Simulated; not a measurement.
**C12H10F2Si: one molecule under many settings**

How do the results and run time of C12H10F2Si respond when the settings are drawn wide?

The runs use an electronic-structure code, Gaussian basis; the settings change from run to run.

**1. The molecule**

The structure was relaxed beforehand with PBE0-D4 in a triple-zeta def2 set.

SMILES `F[Si](F)(c1ccccc1)c1ccccc1`, 25 atoms, charge 0, spin multiplicity 1.

Atoms are counted from 1 here; the program's logs count them from 0.

Bond lengths: F1–Si2 1.594 Å, Si2–F3 1.594 Å, Si2–C4 1.846 Å, Si2–C10 1.846 Å, C4–C5 1.397 Å, C4–C9 1.396 Å, C5–C6 1.385 Å, C5–H16 1.086 Å, C6–C7 1.388 Å, C6–H17 1.084 Å, C7–C8 1.387 Å, C7–H18 1.084 Å, C8–C9 1.386 Å, C8–H19 1.084 Å, C9–H20 1.085 Å, C10–C11 1.396 Å, C10–C15 1.397 Å, C11–C12 1.386 Å and more. Angles: F1–Si2–F3 105.2°, F1–Si2–C4 107.5°, F1–Si2–C10 111.3°, F3–Si2–C4 111.3°, F3–Si2–C10 107.5°, C4–Si2–C10 113.8°, Si2–C4–C5 120.2°, Si2–C4–C9 121.3°, C5–C4–C9 118.5°, C4–C5–C6 120.8°, C4–C5–H16 119.9°, C6–C5–H16 119.3°, C5–C6–C7 119.9°, C5–C6–H17 120.0°, C7–C6–H17 120.1°, C6–C7–C8 120.1°, C6–C7–H18 120.0°, C8–C7–H18 120.0° and more.

**2. RPA/def2-SVP**

This run has charge +1, multiplicity 2, restricted open-shell orbitals, density fitting with cc-pVTZ-jkfit.

Contents of in.yaml:

```yaml
crystal:
  periodic: [false, false, false]
  atoms:
    - {symbol: F, position_ang: [1.786268, -1.599169, 1.558780]}
    - {symbol: Si, position_ang: [0.907465, -1.286573, 0.265991]}
    - {symbol: F, position_ang: [1.132008, -2.531980, -0.703470]}
    - {symbol: C, position_ang: [-0.853462, -1.167358, 0.808367]}
    - {symbol: C, position_ang: [-1.810524, -0.594815, -0.032952]}
    - {symbol: C, position_ang: [-3.138119, -0.511982, 0.354501]}
    - {symbol: C, position_ang: [-3.527578, -0.998137, 1.594341]}
    - {symbol: C, position_ang: [-2.589519, -1.565087, 2.444459]}
    - {symbol: C, position_ang: [-1.262162, -1.648467, 2.053931]}
    - {symbol: C, position_ang: [1.518788, 0.217569, -0.613272]}
    - {symbol: C, position_ang: [2.341316, 0.115795, -1.737117]}
    - {symbol: C, position_ang: [2.804632, 1.252603, -2.380809]}
    - {symbol: C, position_ang: [2.450882, 2.508384, -1.909673]}
    - {symbol: C, position_ang: [1.631555, 2.627749, -0.796264]}
    - {symbol: C, position_ang: [1.168252, 1.490051, -0.155567]}
    - {symbol: H, position_ang: [-1.514156, -0.202061, -1.000826]}
    - {symbol: H, position_ang: [-3.869931, -0.065750, -0.309124]}
    - {symbol: H, position_ang: [-4.565722, -0.932051, 1.900062]}
    - {symbol: H, position_ang: [-2.893048, -1.941541, 3.414677]}
    - {symbol: H, position_ang: [-0.532987, -2.088100, 2.725938]}
    - {symbol: H, position_ang: [2.617429, -0.863041, -2.114225]}
    - {symbol: H, position_ang: [3.441705, 1.159232, -3.252928]}
    - {symbol: H, position_ang: [2.812531, 3.397680, -2.413596]}
    - {symbol: H, position_ang: [1.351948, 3.608696, -0.429338]}
    - {symbol: H, position_ang: [0.519231, 1.594151, 0.708613]}
basis:
  gaussian: {orbitals: def2-SVP, fitting: {mean_field: cc-pVTZ-jkfit}}
total_charge: 1
magnetization: {spin_polarized: false, initial_magnetization: 1}
hamiltonian: {xc: {name: r2SCAN}}
correlation: {method: rpa}
```

The run is started by

```bash
$ dft run in.yaml --threads 11 --pin off --events-out ev --progress --plain --max-ram 174080MiB --backend cpu
```

Output:

```text
Functional definition: r2SCAN
  name "r2SCAN"
  cite "Furness, Kaplan, Ning, Perdew & Sun, J. Phys. Chem. Lett. 11, 8208 (2020) doi:10.1021/acs.jpclett.0c02405"
  cite "Furness, Kaplan, Ning, Perdew & Sun, J. Phys. Chem. Lett. 11, 9248 (2020) doi:10.1021/acs.jpclett.0c03077"
  parent r2scan
  parameter k0 = 0.174
  parameter k1 = 0.065
  parameter a1 = 4.9479
  exchange = r2scan_x(k0 = k0, k1 = k1, a1 = a1)
  correlation = r2scan_c
1527 factors; integrals over basis functions are off by at most 1.4e-1 eV
mean field evaluation 1: about -25867.0303 eV, gradient 9.1e1 eV
mean field evaluation 2: about -25867.0472 eV, gradient 9.1e1 eV
mean field evaluation 4: about -25884.4249 eV, gradient 2.7e1 eV
mean field evaluation 8: about -25885.9504 eV, gradient 1.5e1 eV
mean field evaluation 16: about -25887.2060 eV, gradient 9.2e-2 eV
mean field evaluation 32: about -25887.0666 eV, gradient 6.5e0 eV
mean field evaluation 64: about -25887.1056 eV, gradient 2.4e-1 eV
mean field evaluation 96: about -25886.9515 eV, gradient 9.7e0 eV
mean field -25887.21330021 eV, -951.3375417995 hartree, gradient 1.9e-6 eV, S^2 0.750000; 10 other end points of the search recorded, 0 dependent functions left out
mean field evaluation 128: about -25777.3987 eV, gradient 1.1e0 eV
mean field evaluation 160: about -25778.0171 eV, gradient 1.8e-1 eV
mean field evaluation 192: about -25777.8629 eV, gradient 1.2e0 eV
19 core orbitals not correlated: weight in the atoms' cores, before any rotation towards them, 1.000 or more for the frozen orbitals, at most 0.000 for the correlated occupied ones
reference -25775.07085913 eV, -947.2163831025 hartree; 38, 37 occupied and 207, 208 virtual orbitals, 1527 factors
Total energy: -25855.80724354 eV, -950.1833905044 hartree
```

Run time: 1.7 min. Hardware: 11 threads of AMD EPYC 7R13, shared host; peak memory 1.8 GiB.

**3. PBE0/def2-TZVPD**

This run has D3(BJ) with three-body dispersion.

Edit in.yaml of step 2 so:

```diff
@@ -29,6 +29,4 @@
 basis:
-  gaussian: {orbitals: def2-SVP, fitting: {mean_field: cc-pVTZ-jkfit}}
-total_charge: 1
-magnetization: {spin_polarized: false, initial_magnetization: 1}
-hamiltonian: {xc: {name: r2SCAN}}
-correlation: {method: rpa}
+  gaussian: {orbitals: def2-TZVPD}
+hamiltonian: {xc: {name: PBE0}, dispersion: d3bjatm}
+output: {forces: true}
```

The run is started by

```bash
$ dft run in.yaml --threads 11 --pin off --events-out ev --progress --plain --max-ram 174080MiB --backend cuda --devices 0, --max-vram 75GiB
```

Output, cut to the lines that bear on the results:

```text
Functional definition: PBE0
  name "PBE0"
  cite "Adamo & Barone, J. Chem. Phys. 110, 6158 (1999) doi:10.1063/1.478522"
  cite "Perdew, Burke & Ernzerhof, Phys. Rev. Lett. 77, 3865 (1996) doi:10.1103/PhysRevLett.77.3865"
  parent pbe
[...]
3288 factors; their error is unknown
[...]
mean field -25906.15437640 eV, -952.0336135106 hartree, gradient 1.5e-5 eV, S^2 0.000000; 0 other end points of the search recorded, 0 dependent functions left out
[...]
reference -25906.15443679 eV, -952.0336157300 hartree; 57, 57 occupied and 600, 600 virtual orbitals, 3288 factors
Total energy: -25906.92602609 eV, -952.0619711136 hartree
Atom 0 at     1.786268    -1.599169     1.558780 Å, force     0.013762    -0.003291     0.015040 eV/Å
Atom 1 at     0.907465    -1.286573     0.265991 Å, force    -0.030022     0.042497    -0.008846 eV/Å
[...]
Atom 15 at    -1.514156    -0.202061    -1.000826 Å, force    -0.000153     0.000647    -0.000031 eV/Å
Atom 16 at    -3.869931    -0.065750    -0.309124 Å, force     0.000026    -0.000288     0.001251 eV/Å
Atom 17 at    -4.565722    -0.932051     1.900062 Å, force     0.000734     0.000250     0.000010 eV/Å
Atom 18 at    -2.893048    -1.941541     3.414677 Å, force    -0.000214     0.000995    -0.001053 eV/Å
Atom 19 at    -0.532987    -2.088100     2.725938 Å, force    -0.000535    -0.000404     0.000483 eV/Å
Atom 20 at     2.617429    -0.863041    -2.114225 Å, force     0.000667     0.000230    -0.000405 eV/Å
Atom 21 at     3.441705     1.159232    -3.252928 Å, force    -0.001050     0.000783     0.000699 eV/Å
Atom 22 at     2.812531     3.397680    -2.413596 Å, force    -0.000548    -0.000610     0.000006 eV/Å
Atom 23 at     1.351948     3.608696    -0.429338 Å, force     0.000383    -0.000471    -0.001205 eV/Å
Atom 24 at     0.519231     1.594151     0.708613 Å, force    -0.000586     0.000311    -0.000282 eV/Å
Dipole moment:    -0.335352     0.473563    -0.098258 e Å
```

It took 8 s on 1 × H100 with 11 threads of AMD EPYC 7R13, shared host; peak host memory 1.4 GiB.

Largest force 0.053 eV/Å, dipole 2.83 D.

**4. B2PLYP/pcseg-2**

Options: charge +1, multiplicity 2, high accuracy, the search for lower states set to light.

Edit in.yaml of step 3 so:

```diff
@@ -29,4 +29,8 @@
 basis:
-  gaussian: {orbitals: def2-TZVPD}
-hamiltonian: {xc: {name: PBE0}, dispersion: d3bjatm}
+  gaussian: {orbitals: pcseg-2}
+total_charge: 1
+magnetization: {spin_polarized: true, initial_magnetization: 1}
+hamiltonian: {xc: {name: B2PLYP}}
+accuracy: high
+scf: {lower_state_search: light}
 output: {forces: true}
```

Launched as before.

Output, cut to the lines that bear on the results:

```text
Functional definition: B2PLYP
  name "B2PLYP"
  cite "Grimme, J. Chem. Phys. 124, 034108 (2006) doi:10.1063/1.2148954"
  cite "Becke, Phys. Rev. A 38, 3098 (1988) doi:10.1103/PhysRevA.38.3098"
  cite "Lee, Yang & Parr, Phys. Rev. B 37, 785 (1988) doi:10.1103/PhysRevB.37.785"
[...]
11088 factors; integrals over basis functions are off by at most 1.2e-7 eV
[...]
mean field -25881.49163305 eV, -951.1272744095 hartree, gradient 2.8e-8 eV, S^2 0.773281; 6 other end points of the search recorded, 0 dependent functions left out
19 core orbitals not correlated: weight in the atoms' cores, before any rotation towards them, 1.000 or more for the frozen orbitals, at most 0.000 for the correlated occupied ones
reference -25881.49167805 eV, -951.1272760631 hartree; 38, 37 occupied and 537, 538 virtual orbitals, 11088 factors
second order -79.96253656 eV of doubles, -0.00000000 eV of singles
[...]
Atom 15 at    -1.514156    -0.202061    -1.000826 Å, force    -0.082510    -0.102636     0.046593 eV/Å
Atom 16 at    -3.869931    -0.065750    -0.309124 Å, force     0.090301    -0.062863     0.110582 eV/Å
Atom 17 at    -4.565722    -0.932051     1.900062 Å, force     0.160592    -0.011046    -0.058665 eV/Å
Atom 18 at    -2.893048    -1.941541     3.414677 Å, force     0.028122     0.020324    -0.123944 eV/Å
Atom 19 at    -0.532987    -2.088100     2.725938 Å, force    -0.108163     0.037665    -0.088082 eV/Å
Atom 20 at     2.617429    -0.863041    -2.114225 Å, force    -0.013393     0.134232     0.052291 eV/Å
Atom 21 at     3.441705     1.159232    -3.252928 Å, force    -0.052446     0.013389     0.117119 eV/Å
Atom 22 at     2.812531     3.397680    -2.413596 Å, force    -0.057336    -0.134577     0.088762 eV/Å
Atom 23 at     1.351948     3.608696    -0.429338 Å, force     0.047058    -0.131198    -0.070285 eV/Å
Atom 24 at     0.519231     1.594151     0.708613 Å, force     0.132055     0.033490    -0.031900 eV/Å
Dipole moment:    -0.666430     0.924721    -0.188165 e Å
```

Wall time 56 s (1 × H100 with 11 threads of AMD EPYC 7R13, shared host); peak host memory 20 GiB.

Largest force 1.327 eV/Å, ⟨S²⟩ 0.773.

**5. r2SCAN/def2-TZVPD**

Edit in.yaml of step 4 so:

```diff
@@ -29,8 +29,3 @@
 basis:
-  gaussian: {orbitals: pcseg-2}
-total_charge: 1
-magnetization: {spin_polarized: true, initial_magnetization: 1}
-hamiltonian: {xc: {name: B2PLYP}}
-accuracy: high
-scf: {lower_state_search: light}
-output: {forces: true}
+  gaussian: {orbitals: def2-TZVPD}
+hamiltonian: {xc: {name: r2SCAN}}
```

Same command.

Output:

```text
Functional definition: r2SCAN
  name "r2SCAN"
  cite "Furness, Kaplan, Ning, Perdew & Sun, J. Phys. Chem. Lett. 11, 8208 (2020) doi:10.1021/acs.jpclett.0c02405"
  cite "Furness, Kaplan, Ning, Perdew & Sun, J. Phys. Chem. Lett. 11, 9248 (2020) doi:10.1021/acs.jpclett.0c03077"
  parent r2scan
  parameter k0 = 0.174
  parameter k1 = 0.065
  parameter a1 = 4.9479
  exchange = r2scan_x(k0 = k0, k1 = k1, a1 = a1)
  correlation = r2scan_c
3267 factors; their error is unknown
mean field evaluation 1: about -25894.2737 eV, gradient 1.1e2 eV
mean field evaluation 2: about -25867.8592 eV, gradient 1.5e2 eV
mean field evaluation 4: about -25919.4330 eV, gradient 1.2e1 eV
mean field evaluation 8: about -25919.8239 eV, gradient 8.8e-1 eV
mean field evaluation 16: about -25919.7083 eV, gradient 1.5e-3 eV
mean field -25919.70830509 eV, -952.5317112029 hartree, gradient 3.9e-5 eV, S^2 0.000000; 0 other end points of the search recorded, 0 dependent functions left out
reference -25919.70833109 eV, -952.5317121582 hartree; 57, 57 occupied and 600, 600 virtual orbitals, 3267 factors
Total energy: -25919.70833109 eV, -952.5317121582 hartree
```

Wall time 4.8 s (1 × H100 with 11 threads of AMD EPYC 7R13, shared host); peak host memory 1.3 GiB.

**6. LC-wPBE/STO-3G**

Options: atoms shaken by 0.03 Å, a grid of angular degree 47.

Contents of in.yaml:

```yaml
crystal:
  periodic: [false, false, false]
  atoms:
    - {symbol: F, position_ang: [1.777346, -1.630736, 1.609818]}
    - {symbol: Si, position_ang: [0.938846, -1.284532, 0.274705]}
    - {symbol: F, position_ang: [1.113313, -2.591603, -0.689941]}
    - {symbol: C, position_ang: [-0.795135, -1.182576, 0.786315]}
    - {symbol: C, position_ang: [-1.854517, -0.593797, -0.020603]}
    - {symbol: C, position_ang: [-3.115848, -0.547549, 0.338087]}
    - {symbol: C, position_ang: [-3.562398, -0.984291, 1.588347]}
    - {symbol: C, position_ang: [-2.564398, -1.532852, 2.450719]}
    - {symbol: C, position_ang: [-1.261731, -1.637976, 2.024902]}
    - {symbol: C, position_ang: [1.572638, 0.243069, -0.578094]}
    - {symbol: C, position_ang: [2.335918, 0.049003, -1.728790]}
    - {symbol: C, position_ang: [2.733187, 1.214714, -2.368217]}
    - {symbol: C, position_ang: [2.440831, 2.468085, -1.938007]}
    - {symbol: C, position_ang: [1.640742, 2.613504, -0.755002]}
    - {symbol: C, position_ang: [1.159982, 1.482164, -0.127811]}
    - {symbol: H, position_ang: [-1.500955, -0.179513, -1.001616]}
    - {symbol: H, position_ang: [-3.887924, -0.053983, -0.299429]}
    - {symbol: H, position_ang: [-4.566547, -0.913451, 1.892160]}
    - {symbol: H, position_ang: [-2.886565, -1.960337, 3.392367]}
    - {symbol: H, position_ang: [-0.538905, -2.076654, 2.762432]}
    - {symbol: H, position_ang: [2.605498, -0.843352, -2.148701]}
    - {symbol: H, position_ang: [3.404029, 1.177309, -3.203900]}
    - {symbol: H, position_ang: [2.846941, 3.378065, -2.364709]}
    - {symbol: H, position_ang: [1.358966, 3.643104, -0.419414]}
    - {symbol: H, position_ang: [0.465303, 1.600195, 0.717529]}
basis:
  gaussian: {orbitals: STO-3G, final_grid: {core_spheres: 20, valence_spheres: 16, degree: 47}}
hamiltonian: {xc: {name: LC-wPBE}}
```

The run is started by

```bash
$ dft run in.yaml --threads 11 --pin off --events-out ev --progress --plain --max-ram 174080MiB --backend cpu
```

Output, cut to the lines that bear on the results:

```text
Functional definition: LC-wPBE
  name "LC-wPBE"
  cite "Vydrov & Scuseria, J. Chem. Phys. 125, 234109 (2006) doi:10.1063/1.2409292"
  cite "Heyd & Scuseria, J. Chem. Phys. 120, 7274 (2004) doi:10.1063/1.1668634"
  cite "Ernzerhof & Perdew, J. Chem. Phys. 109, 3313 (1998) doi:10.1063/1.476928"
  cite "Perdew, Burke & Ernzerhof, Phys. Rev. Lett. 77, 3865 (1996) doi:10.1103/PhysRevLett.77.3865"
  parent pbe
[...]
1247 factors; integrals over basis functions are off by at most 3.4e-5 eV
551 factors; integrals over basis functions are off by at most 1.3e-6 eV
[...]
mean field -25580.24191416 eV, -940.0565514348 hartree, gradient 1.9e-5 eV, S^2 0.000000; 0 other end points of the search recorded, 0 dependent functions left out
reference -25580.24191417 eV, -940.0565514350 hartree; 57, 57 occupied and 32, 32 virtual orbitals, 1247 factors
Total energy: -25580.24191417 eV, -940.0565514350 hartree
```

Run time: 1.4 s. Hardware: 11 threads of AMD EPYC 7R13, shared host; peak memory 0.34 GiB.

**7. wB97/aug-cc-pVTZ**

Options: atoms shaken by 0.15 Å.

Contents of in.yaml:

```yaml
crystal:
  periodic: [false, false, false]
  atoms:
    - {symbol: F, position_ang: [1.624912, -1.411050, 1.261086]}
    - {symbol: Si, position_ang: [0.997170, -1.184579, 0.243637]}
    - {symbol: F, position_ang: [1.007166, -2.861828, -0.821514]}
    - {symbol: C, position_ang: [-0.775269, -1.062933, 0.729098]}
    - {symbol: C, position_ang: [-1.568956, -1.014544, -0.078842]}
    - {symbol: C, position_ang: [-3.322620, -0.810455, 0.249681]}
    - {symbol: C, position_ang: [-3.460583, -1.236992, 1.503500]}
    - {symbol: C, position_ang: [-2.634617, -1.571388, 2.311459]}
    - {symbol: C, position_ang: [-1.127050, -1.806392, 2.086986]}
    - {symbol: C, position_ang: [1.604872, 0.428101, -0.561781]}
    - {symbol: C, position_ang: [2.211734, 0.155347, -1.945793]}
    - {symbol: C, position_ang: [2.734789, 1.330297, -2.218516]}
    - {symbol: C, position_ang: [2.564090, 2.112643, -2.176517]}
    - {symbol: C, position_ang: [1.692706, 2.237655, -0.691338]}
    - {symbol: C, position_ang: [1.419403, 1.607577, -0.277929]}
    - {symbol: H, position_ang: [-1.734548, -0.325726, -1.087012]}
    - {symbol: H, position_ang: [-3.901733, -0.318342, -0.096258]}
    - {symbol: H, position_ang: [-4.621800, -1.124798, 1.770643]}
    - {symbol: H, position_ang: [-3.073052, -1.891832, 3.245609]}
    - {symbol: H, position_ang: [-0.334140, -2.160192, 2.957085]}
    - {symbol: H, position_ang: [2.666692, -0.626597, -2.165339]}
    - {symbol: H, position_ang: [3.442261, 1.135735, -3.254765]}
    - {symbol: H, position_ang: [2.764853, 3.321004, -2.382230]}
    - {symbol: H, position_ang: [1.198634, 3.529693, -0.423344]}
    - {symbol: H, position_ang: [0.578790, 1.769379, 0.876244]}
basis:
  gaussian: {orbitals: aug-cc-pVTZ}
hamiltonian: {xc: {name: wB97}}
output: {forces: true}
```

The run is started by

```bash
$ dft run in.yaml --threads 11 --pin off --events-out ev --progress --plain --max-ram 174080MiB --backend cuda --devices 0, --max-vram 75GiB
```

Output, cut to the lines that bear on the results:

```text
Functional definition: wB97
  name "wB97"
  cite "Chai & Head-Gordon, J. Chem. Phys. 128, 084106 (2008) doi:10.1063/1.2834918"
  cite "Becke, J. Chem. Phys. 107, 8554 (1997) doi:10.1063/1.475007"
[...]
  # The coefficients of nought are those of the uniform gas.
[...]
      + integral(e_c_pw_opposite_spin*poly(b97_u_opposite, 1, cos1, cos2, cos3, cos4))
3750 factors; their error is unknown
1884 factors; integrals over basis functions are off by at most 4.1e-5 eV
[...]
mean field -25845.77504434 eV, -949.8147139838 hartree, gradient 4.8e-5 eV, S^2 0.000000; 0 other end points of the search recorded, 0 dependent functions left out
[...]
reference -25845.77501287 eV, -949.8147128273 hartree; 57, 57 occupied and 867, 867 virtual orbitals, 3750 factors
Total energy: -25845.77501287 eV, -949.8147128273 hartree
[...]
Atom 15 at    -1.734548    -0.325726    -1.087012 Å, force     2.295077    -2.359109     1.944898 eV/Å
Atom 16 at    -3.901733    -0.318342    -0.096258 Å, force   -12.774829    10.565725    -9.308479 eV/Å
Atom 17 at    -4.621800    -1.124798     1.770643 Å, force     2.447413    -0.321965     0.384311 eV/Å
Atom 18 at    -3.073052    -1.891832     3.245609 Å, force     0.679450    -0.213308     0.630070 eV/Å
Atom 19 at    -0.334140    -2.160192     2.957085 Å, force    -2.396727     1.092903    -2.630337 eV/Å
Atom 20 at     2.666692    -0.626597    -2.165339 Å, force     2.987588    -7.773420    -2.233754 eV/Å
Atom 21 at     3.442261     1.135735    -3.254765 Å, force    -0.435146    -0.388458     1.300832 eV/Å
Atom 22 at     2.764853     3.321004    -2.382230 Å, force    -0.355211    -3.848602    -0.151015 eV/Å
Atom 23 at     1.198634     3.529693    -0.423344 Å, force     2.343083    -3.151986    -1.511039 eV/Å
Atom 24 at     0.578790     1.769379     0.876244 Å, force     1.600082    -0.875564    -1.891786 eV/Å
Dipole moment:     0.111339     0.712013     0.147475 e Å
```

Wall time 10 s (1 × H100 with 11 threads of AMD EPYC 7R13, shared host); peak host memory 2 GiB.

Largest force 167.850 eV/Å, dipole 3.53 D.

[end of part 1 of 2]
